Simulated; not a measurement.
**Cu(acac)(hfac) (C10H8CuF6O4): structure and electronic state**

Aim: characterise Cu(acac)(hfac) (C10H8CuF6O4) as a doublet: its structure, frontier levels and distribution of charge and spin.

Method: UKS PBE0-D4/def2-TZVP; program: unnamed code, Gaussian basis.

Levels to be run: a search for the lowest solution at PBE-D4/def2-SVP; a single point at PBE0-D4/def2-TZVP.

2 further runs of the same task are left out: 2 set aside as unsound or not needed.

## Step 1: The relaxed structure

The doublet was relaxed beforehand with PBE-D4/def2-SVP.

29 atoms, charge 0, spin multiplicity 2.

Atoms are counted from 1 here; the program's logs count them from 0.

Bond lengths: C1–C2 1.513 Å, C1–C3 1.413 Å, C1–O18 1.281 Å, C2–H22 1.105 Å, C2–H23 1.110 Å, C2–H24 1.108 Å, C3–C4 1.413 Å, C3–H25 1.098 Å, C4–C5 1.513 Å, C4–O19 1.281 Å, C5–H26 1.109 Å, C5–H27 1.109 Å, C5–H28 1.105 Å, C6–C7 1.547 Å, C6–C8 1.408 Å, C6–O20 1.267 Å, C7–F12 1.347 Å, C7–F13 1.347 Å and more. Angles: C2–C1–C3 119.7°, C2–C1–O18 114.8°, C3–C1–O18 125.5°, C1–C2–H22 112.6°, C1–C2–H23 109.0°, C1–C2–H24 109.4°, H22–C2–H23 108.9°, H22–C2–H24 110.0°, H23–C2–H24 106.7°, C1–C3–C4 123.9°, C1–C3–H25 118.1°, C4–C3–H25 118.1°, C3–C4–C5 119.8°, C3–C4–O19 125.5°, C5–C4–O19 114.7°, C4–C5–H26 109.1°, C4–C5–H27 109.3°, C4–C5–H28 112.7° and more.

No spin-orbit coupling is included.

Bonds by kind at the end (by distance):

```
bond  count  shortest (Å)  longest (Å)
 C–C      8         1.408        1.547
 C–F      6         1.347        1.351
 C–O      4         1.267        1.281
Cu–O      4         1.936        1.975
 C–H      8         1.095        1.110
```

## Step 2: Searching for the lowest solution, PBE-D4/def2-SVP

start.molden holds the orbitals of an earlier run on this state, given as this run's starting guess.

Contents of in.yaml:

```yaml
crystal:
  periodic: [false, false, false]
  atoms:
    - {symbol: C, position_ang: [2.761611, 0.912957, 0.004636]}
    - {symbol: C, position_ang: [4.228667, 0.546523, -0.041628]}
    - {symbol: C, position_ang: [2.381786, 2.271392, 0.090829]}
    - {symbol: C, position_ang: [1.041440, 2.710409, 0.173551]}
    - {symbol: C, position_ang: [0.740984, 4.188622, 0.287410]}
    - {symbol: C, position_ang: [-2.720760, -0.899558, -0.066983]}
    - {symbol: C, position_ang: [-4.218275, -0.512925, -0.086764]}
    - {symbol: C, position_ang: [-2.374648, -2.262957, -0.116465]}
    - {symbol: C, position_ang: [-1.028580, -2.674130, -0.106138]}
    - {symbol: C, position_ang: [-0.714497, -4.187359, -0.168262]}
    - {symbol: Cu, position_ang: [0.025956, 0.023113, 0.023538]}
    - {symbol: F, position_ang: [-4.477840, 0.265071, -1.155223]}
    - {symbol: F, position_ang: [-4.530697, 0.178391, 1.025998]}
    - {symbol: F, position_ang: [-5.027534, -1.593075, -0.149411]}
    - {symbol: F, position_ang: [0.008449, -4.552950, 0.907428]}
    - {symbol: F, position_ang: [0.003730, -4.462446, -1.274387]}
    - {symbol: F, position_ang: [-1.833558, -4.944086, -0.197440]}
    - {symbol: O, position_ang: [1.958368, -0.083954, -0.022988]}
    - {symbol: O, position_ang: [0.008304, 1.953524, 0.164155]}
    - {symbol: O, position_ang: [-1.946807, 0.101689, -0.005369]}
    - {symbol: O, position_ang: [0.009675, -1.949689, -0.055522]}
    - {symbol: H, position_ang: [4.880551, 1.425110, -0.197620]}
    - {symbol: H, position_ang: [4.509474, 0.055392, 0.913649]}
    - {symbol: H, position_ang: [4.397565, -0.198019, -0.844293]}
    - {symbol: H, position_ang: [3.175407, 3.029490, 0.104145]}
    - {symbol: H, position_ang: [0.191774, 4.376384, 1.232614]}
    - {symbol: H, position_ang: [0.062978, 4.488514, -0.537015]}
    - {symbol: H, position_ang: [1.653050, 4.811634, 0.262925]}
    - {symbol: H, position_ang: [-3.166573, -3.017055, -0.165369]}
basis:
  gaussian: {orbitals: def2-SVP, initial_orbitals: start.molden}
magnetization: {spin_polarized: true, initial_magnetization: 1}
hamiltonian: {xc: pbe, dispersion: d4}
output: {orbitals: {seedname: orbitals}}
```

Started as:

```bash
dft run in.yaml --threads 2 --pin off --events-out ev --progress --plain --max-ram 32768MiB --backend cuda --devices 0, --max-vram 18GiB
```

The program printed:

```text
Functional definition: PBE
  name "PBE"
  cite "Perdew, Burke & Ernzerhof, Phys. Rev. Lett. 77, 3865 (1996) doi:10.1103/PhysRevLett.77.3865"
  parent pbe
  parameter kappa = 0.804
  parameter beta = 0.06672455060314922
  exchange = pbe_x(kappa = kappa, mu = beta*pi^2/3)
  correlation = pbe_c(beta = beta)
3888 factors; their error is unknown
mean field evaluation 1: about -79557.4906 eV, gradient 3.5e-1 eV
mean field evaluation 2: about -79557.2529 eV, gradient 3.0e-4 eV
mean field evaluation 4: about -79557.2529 eV, gradient 1.3e-5 eV
mean field evaluation 8: about -79555.9596 eV, gradient 1.9e1 eV
mean field evaluation 16: about -79557.2524 eV, gradient 3.4e-1 eV
mean field evaluation 32: about -79554.6558 eV, gradient 7.8e0 eV
mean field -79557.25294560 eV, -2923.6751199078 hartree, gradient 1.3e-5 eV, S^2 0.751393; 3 other end points of the search recorded, 0 dependent functions left out
reference -79557.25301365 eV, -2923.6751224087 hartree; 92, 91 occupied and 259, 260 virtual orbitals, 3888 factors
Total energy: -79558.18827704 eV, -2923.7094927045 hartree
```

Wall time 18 s (1 × H100 (card shared with other runs) with 2 threads of AMD EPYC 7R13, shared host); peak host memory 1.1 GiB.

HOMO -5.35 eV, LUMO -4.41 eV (over both spins); ⟨S²⟩ 0.751 (pure: 0.75).

## Step 3: Single point, PBE0-D4/def2-TZVP

Edit in.yaml of step 2 so:

```diff
@@ -33,5 +33,6 @@
 basis:
-  gaussian: {orbitals: def2-SVP, initial_orbitals: start.molden}
+  gaussian: {orbitals: def2-TZVP, fitting: {mean_field: def2-universal-jkfit}, initial_orbitals: start.molden}
 magnetization: {spin_polarized: true, initial_magnetization: 1}
-hamiltonian: {xc: pbe, dispersion: d4}
+hamiltonian: {xc: pbe0, dispersion: d4}
+scf: {omitted_lower_state_checks: [starts]}
 output: {orbitals: {seedname: orbitals}}
```

Launched as before.

The program printed, cut to the lines that bear on the results:

```text
Functional definition: PBE0
  name "PBE0"
  cite "Adamo & Barone, J. Chem. Phys. 110, 6158 (1999) doi:10.1063/1.478522"
  cite "Perdew, Burke & Ernzerhof, Phys. Rev. Lett. 77, 3865 (1996) doi:10.1103/PhysRevLett.77.3865"
  parent pbe
[...]
1928 factors; integrals over basis functions are off by at most 1.6e0 eV
[...]
mean field -79604.21238838 eV, -2925.4008475998 hartree, gradient 2.5e-5 eV, S^2 0.752972; 0 other end points of the search recorded, 0 dependent functions left out
reference -79604.21244089 eV, -2925.4008495295 hartree; 92, 91 occupied and 621, 622 virtual orbitals, 1928 factors
Total energy: -79605.01554090 eV, -2925.4303629106 hartree
Checks for a lower state left out: starts
```

Wall time 17 s (1 × H100 (card shared with other runs) with 2 threads of AMD EPYC 7R13, shared host); peak host memory 1.2 GiB.

HOMO -7.08 eV, LUMO -3.11 eV (over both spins); ⟨S²⟩ 0.753 (pure: 0.75).

Mulliken charges, from this run's orbitals:

C1 0.44; C2 -0.38; C3 -0.49; C4 0.44; C5 -0.38; C6 0.34; C7 0.45; C8 -0.47; C9 0.34; C10 0.45; Cu11 0.35; F12 -0.15; F13 -0.14; F14 -0.16; F15 -0.14; F16 -0.15; F17 -0.16; O18 -0.36; O19 -0.36; O20 -0.32; O21 -0.32; H22 0.13; H23 0.15; H24 0.15; H25 0.13; H26 0.15; H27 0.15; H28 0.13; H29 0.18

Mulliken spin populations:

C1 -0.01; C2 0.01; C3 0.00; C4 -0.01; C5 0.01; C6 -0.01; C7 0.01; C8 0.00; C9 -0.01; C10 0.01; Cu11 0.63; F12 0.00; F13 0.00; F14 0.00; F15 0.00; F16 0.00; F17 0.00; O18 0.11; O19 0.11; O20 0.06; O21 0.06; H22 0.00; H23 0.00; H24 0.00; H25 0.00; H26 0.00; H27 0.00; H28 0.00; H29 0.00

Largest Mayer bond orders: C6–O20 1.48; C9–O21 1.48; C1–O18 1.38; C4–O19 1.38; C3–C4 1.37; C1–C3 1.37; C6–C8 1.32; C8–C9 1.32; C10–F15 1.16; C7–F12 1.16.

## Step 4: Results

| quantity | value |
| --- | --- |
| point group | C1 |
| near neighbours of the metal | O 1.94, O 1.94, O 1.97, O 1.97 Å |
| HOMO, LUMO at PBE0-D4/def2-TZVP (over both spins) | -7.08, -3.11 eV |
| ⟨S²⟩ | 0.753 |
| charge on the metal (Mulliken, PBE0-D4/def2-TZVP) | +0.35 e |
| spin on the metal (Mulliken) | 0.63 |

**Reading.** The metal has 4 near neighbours by the distance rule, from 1.94 to 1.97 Å. Of 1 unpaired electron, 0.63 sit on the metal by Mulliken's count: the rest is spread on the ligands. No usable vibrations, so a minimum isn't proven. Whether this spin is the lowest isn't tested here. The point group is read from a loosely relaxed geometry; soft torsions can leave it below the true symmetry.
